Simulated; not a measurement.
**Ionisation of Yb: one atom, several choices of exchange strength α**

Aim: the ionisation energy of Yb ([Xe] 4f14 6s2) to Yb⁺ ([Xe] 4f14 6s1) for each choice of exchange strength α, and which comes nearest the tabulated value.

Program: a radial shooting solver on a logarithmic mesh, Libxc functionals. Level of theory: Dirac Kohn-Sham, spin-unpolarised, spherical densities, finite nucleus. These are calculated values, not measurements, unless marked.

4 further runs of the same task are left out: 2 that didn't finish, 2 set aside as unsound or not needed.

**1. The system**

```
element       : ytterbium (Z = 70)
charge        : 0
electrons     : 70
configuration : [Xe] 4f14 6s2
ion           : Yb⁺, [Xe] 4f14 6s1
choices       : α = 0.66; α = 0.665; α = 0.667; α = 0.898; α = 1.03
```

The outer shells:

Yb
```
[Xe] core
4f [↑↓][↑↓][↑↓][↑↓][↑↓][↑↓][↑↓]
6s [↑↓]
```

Yb⁺
```
[Xe] core
4f [↑↓][↑↓][↑↓][↑↓][↑↓][↑↓][↑↓]
6s [↑ ]
```

**2. α = 0.66: Yb**

The run's settings:

```text
Z 70
configuration [Xe] 4f14 6s2
relativity Dirac
functional xalpha 0.66
spin unpolarised
j_filling average
nucleus finite rms 5.3108 fm
c 137.035999084
```

**3. α = 0.66: Yb⁺**

Settings, as their differences from step 2:

```diff
@@ -1,3 +1,3 @@
 Z 70
-configuration [Xe] 4f14 6s2
+configuration [Xe] 4f14 6s1
 relativity Dirac
```

**4. α = 0.665: Yb**

The run's settings:

```text
Z 70
configuration [Xe] 4f14 6s2
relativity Dirac
functional xalpha 0.665
spin unpolarised
j_filling average
nucleus finite rms 5.3108 fm
c 137.035999084
```

**5. α = 0.665: Yb⁺**

Settings, as their differences from step 4:

```diff
@@ -1,3 +1,3 @@
 Z 70
-configuration [Xe] 4f14 6s2
+configuration [Xe] 4f14 6s1
 relativity Dirac
```

**6. α = 0.667: Yb**

The run's settings:

```text
Z 70
configuration [Xe] 4f14 6s2
relativity Dirac
functional xalpha 0.667
spin unpolarised
j_filling average
nucleus finite rms 5.3108 fm
c 137.035999084
```

**7. α = 0.667: Yb⁺**

Settings, as their differences from step 6:

```diff
@@ -1,3 +1,3 @@
 Z 70
-configuration [Xe] 4f14 6s2
+configuration [Xe] 4f14 6s1
 relativity Dirac
```

**8. α = 0.898: Yb**

The run's settings:

```text
Z 70
configuration [Xe] 4f14 6s2
relativity Dirac
functional xalpha 0.898
spin unpolarised
j_filling average
nucleus finite rms 5.3108 fm
c 137.035999084
```

**9. α = 0.898: Yb⁺**

Settings, as their differences from step 8:

```diff
@@ -1,3 +1,3 @@
 Z 70
-configuration [Xe] 4f14 6s2
+configuration [Xe] 4f14 6s1
 relativity Dirac
```

**10. α = 1.03: Yb**

The run's settings:

```text
Z 70
configuration [Xe] 4f14 6s2
relativity Dirac
functional xalpha 1.03
spin unpolarised
j_filling average
nucleus finite rms 5.3108 fm
c 137.035999084
```

**11. α = 1.03: Yb⁺**

Settings, as their differences from step 10:

```diff
@@ -1,3 +1,3 @@
 Z 70
-configuration [Xe] 4f14 6s2
+configuration [Xe] 4f14 6s1
 relativity Dirac
```

Q: Predict the outcome of this session. Wanted: for each run, exchange strength α; E(Yb); Δ-SCF; −ε(HOMO); <r> HOMO; error.

As calculated:

| exchange strength α | E(Yb) (hartree) | Δ-SCF (eV) | −ε(HOMO) (eV) | <r> HOMO (bohr) | error (eV) |
| --- | --- | --- | --- | --- | --- |
| α = 0.66 | -14055.7003 | 5.842 | 1.243 | 0.8112 | -0.41 |
| α = 0.665 | -14057.7898 | 5.866 | 1.334 | 0.8098 | -0.39 |
| α = 0.667 | -14058.6257 | 5.875 | 1.371 | 0.8093 | -0.38 |
| α = 0.898 | -14155.5519 | 7.063 | 4.336 | 3.744 | +0.81 |
| α = 1.03 | -14211.2733 | 7.803 | 5.030 | 3.619 | +1.55 |

**Reading.** The NIST Atomic Spectra Database lists 6.254 eV (measured). Nearest is α = 0.667 (-0.38 eV off), farthest α = 1.03 (+1.55 eV). The ionisation energies span 1.96 eV, the total energies of Yb 4233 eV: most of the change in the total cancels in the difference. α = 2/3 is LDA exchange; there is no correlation term. The tabulated value is met near α = 0.74. Spin polarisation and multiplet splitting are left out, so open shells lie too high by an amount that depends on their filling. The highest level changes shell from one choice to another, so −ε(HOMO) and Δ-SCF need not concern the same electron.

**Sources of the measured values.**

From NIST Atomic Spectra Database: ionisation energy of Yb 6.25416 eV.

Cost: 10 timed runs behind this needed 0.22 to 0.67 s of wall time each (median 0.24 s), on one thread (processor not recorded).
